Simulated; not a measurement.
# Molecular dynamics of HfCuGeAs

Input file:

```yaml
accuracy: low
crystal:
  lattice:
    - [7.465848, 0.0, 0.0]
    - [0.0, 7.465848, 0.0]
    - [0.0, 0.0, 9.494744]
  atoms:
    - { symbol: Hf, position: [0.02131453, 0.19763826, 0.75816614] }
    - { symbol: Hf, position: [0.23127301, -0.10744388, 0.19132651] }
    - { symbol: Cu, position: [0.2516592, 0.19005517, 0.46382916] }
    - { symbol: Cu, position: [-0.00304329, -0.08693463, 0.47041815] }
    - { symbol: Ge, position: [0.26953233, 0.16699171, -0.02939336] }
    - { symbol: Ge, position: [0.02705721, -0.06205234, -0.03971359] }
    - { symbol: As, position: [0.02532954, 0.17019859, 0.29524884] }
    - { symbol: As, position: [0.26728405, -0.07997674, 0.65188139] }
    - { symbol: Hf, position: [0.01019764, 0.68813791, 0.74199257] }
    - { symbol: Hf, position: [0.26887639, 0.3958321, 0.21631599] }
    - { symbol: Cu, position: [0.20299052, 0.65412441, 0.46522968] }
    - { symbol: Cu, position: [-0.01177593, 0.43741418, 0.52328842] }
    - { symbol: Ge, position: [0.25341227, 0.69242681, -0.01206348] }
    - { symbol: Ge, position: [0.04812901, 0.40728611, -0.0291744] }
    - { symbol: As, position: [0.0122106, 0.65397724, 0.28785894] }
    - { symbol: As, position: [0.27874131, 0.44002109, 0.6565744] }
    - { symbol: Hf, position: [0.50874538, 0.17948299, 0.74961724] }
    - { symbol: Hf, position: [0.76279244, -0.07246643, 0.2030816] }
    - { symbol: Cu, position: [0.74693569, 0.1433438, 0.48565802] }
    - { symbol: Cu, position: [0.4702966, -0.12238244, 0.46673885] }
    - { symbol: Ge, position: [0.75190358, 0.17417404, -0.04200999] }
    - { symbol: Ge, position: [0.54040632, -0.07083504, -0.01829181] }
    - { symbol: As, position: [0.53287858, 0.15710765, 0.29133426] }
    - { symbol: As, position: [0.75099643, -0.0599661, 0.67116002] }
    - { symbol: Hf, position: [0.50266511, 0.69568177, 0.76579195] }
    - { symbol: Hf, position: [0.77432401, 0.41753027, 0.2019492] }
    - { symbol: Cu, position: [0.77201623, 0.6606892, 0.47607187] }
    - { symbol: Cu, position: [0.4947943, 0.39936601, 0.46676228] }
    - { symbol: Ge, position: [0.7617884, 0.64628926, -0.01836043] }
    - { symbol: Ge, position: [0.52585213, 0.43621667, -0.00270205] }
    - { symbol: As, position: [0.51436555, 0.67252612, 0.27664287] }
    - { symbol: As, position: [0.74410682, 0.45076401, 0.67550018] }
basis:
  ecutwfc: 420.0
kpoints:
  mp_grid: { grid: [1, 1, 1] }
hamiltonian:
  xc: pbe
scf:
  occupations: { method: fermi_dirac, width: 0.05 }
  lower_state_search: "off"
md:
  timestep: 3
  n_steps: 400
  ensemble: nve
  temperature: 1170.0
  initial_velocities: maxwell_boltzmann
  seed: 532521
```

Command:

```bash
$ dft run input.yaml --threads 4 --pin off --max-ram 10240MiB --backend cpu --events-out ev --progress --plain --runs-dir out
```

It goes on from the last frame of an earlier run, with new velocities.

Output, in part (step lines):

```
md step     0: t =     0.00 fs  T =  1170.0 K  F+E_penalty+E_count = -251987.75192939 eV  E_kin = 4.688260 eV  conserved = -251983.06366923 eV  (10 SCF iters)
md step     1: t =     3.00 fs  T =  1179.5 K  F+E_penalty+E_count = -251987.78989705 eV  E_kin = 4.726266 eV  conserved = -251983.06363131 eV  (8 SCF iters)
md step     2: t =     6.00 fs  T =  1191.0 K  F+E_penalty+E_count = -251987.83606359 eV  E_kin = 4.772369 eV  conserved = -251983.06369463 eV  (10 SCF iters)
md step     3: t =     9.00 fs  T =  1204.1 K  F+E_penalty+E_count = -251987.88860421 eV  E_kin = 4.824746 eV  conserved = -251983.06385846 eV  (11 SCF iters)
md step     4: t =    12.00 fs  T =  1217.9 K  F+E_penalty+E_count = -251987.94416289 eV  E_kin = 4.880055 eV  conserved = -251983.06410812 eV  (11 SCF iters)
md step     5: t =    15.00 fs  T =  1231.3 K  F+E_penalty+E_count = -251987.99814268 eV  E_kin = 4.933721 eV  conserved = -251983.06442215 eV  (7 SCF iters)
md step     6: t =    18.00 fs  T =  1242.9 K  F+E_penalty+E_count = -251988.04512324 eV  E_kin = 4.980351 eV  conserved = -251983.06477245 eV  (5 SCF iters)
md step     7: t =    21.00 fs  T =  1251.4 K  F+E_penalty+E_count = -251988.07937796 eV  E_kin = 5.014256 eV  conserved = -251983.06512177 eV  (5 SCF iters)
[... lines left out ...]
```

The steps, from the saved trajectory:

```tsv
time (fs)	T (K)	potential energy less start (eV)	conserved less start (meV/atom)
0	1170	0.000	0.00
39	1190	-0.080	-0.03
78	1100	0.278	-0.04
117	904	1.069	0.03
156	1048	0.487	-0.04
195	947	0.895	0.01
234	1083	0.350	-0.03
273	1013	0.630	0.05
312	1297	-0.511	-0.09
351	1022	0.589	-0.08
390	940	0.924	0.04
429	1191	-0.087	-0.05
468	1128	0.167	-0.09
507	905	1.061	0.03
546	1103	0.267	-0.04
585	993	0.710	0.05
624	1063	0.430	0.01
663	1035	0.541	0.00
702	1093	0.309	-0.02
741	978	0.769	-0.02
780	1089	0.321	-0.04
819	1023	0.591	0.00
858	1162	0.027	-0.12
897	1022	0.595	0.00
936	1034	0.545	0.03
975	1136	0.134	-0.03
1014	1123	0.186	-0.07
1053	890	1.122	0.03
1092	1005	0.660	0.01
1131	1134	0.141	-0.06
1170	1027	0.574	0.00
```

All steps were run. The conserved energy stayed within 0.14 meV per atom of its start (net change 0.014 meV per atom), so the integration is sound. A run of 1.2 ps of so small a system gives no equilibrium averages. Limits of this set-up: coarse k mesh, low accuracy level.

Mean squared displacements from the first frame to the last, about the centre of mass: Hf 0.07 Å², Cu 0.28 Å², Ge 0.13 Å², As 0.06 Å².

Last frame:

```xyz
32
Lattice="7.4658 0.0000 0.0000 0.0000 7.4658 0.0000 0.0000 0.0000 9.4947" Properties=species:S:1:pos:R:3
Hf 0.067 1.393 7.145
Hf 2.182 -0.568 1.917
Cu 1.718 1.268 4.797
Cu 0.059 -1.300 4.737
Ge 2.059 1.355 -0.491
Ge -0.190 -0.668 -0.266
As 0.141 0.959 2.907
As 1.938 -0.454 6.286
Hf 0.107 5.044 7.114
Hf 1.988 3.077 1.788
Cu 1.927 4.886 4.407
Cu 0.118 3.087 4.635
Ge 1.983 5.261 -0.259
Ge -0.003 2.988 -0.304
As 0.045 4.924 2.745
As 1.972 3.179 6.423
Hf 3.843 1.444 7.022
Hf 5.536 -0.713 2.110
Cu 5.887 1.353 4.755
Cu 3.781 -0.272 4.434
Ge 5.830 1.460 -0.110
Ge 3.644 -0.708 -0.242
As 3.855 1.513 2.896
As 5.777 -0.442 6.316
Hf 3.660 5.053 7.259
Hf 5.808 3.035 1.812
Cu 5.210 5.234 4.663
Cu 3.833 3.192 4.653
Ge 5.547 5.115 -0.231
Ge 3.868 3.046 -0.350
As 3.893 4.890 2.411
As 5.617 3.254 6.302
```

The run took 18 min on 4 threads of Intel(R) Xeon(R) Platinum 8488C (Sapphire Rapids), on a shared host, peak memory 1.1 GiB.
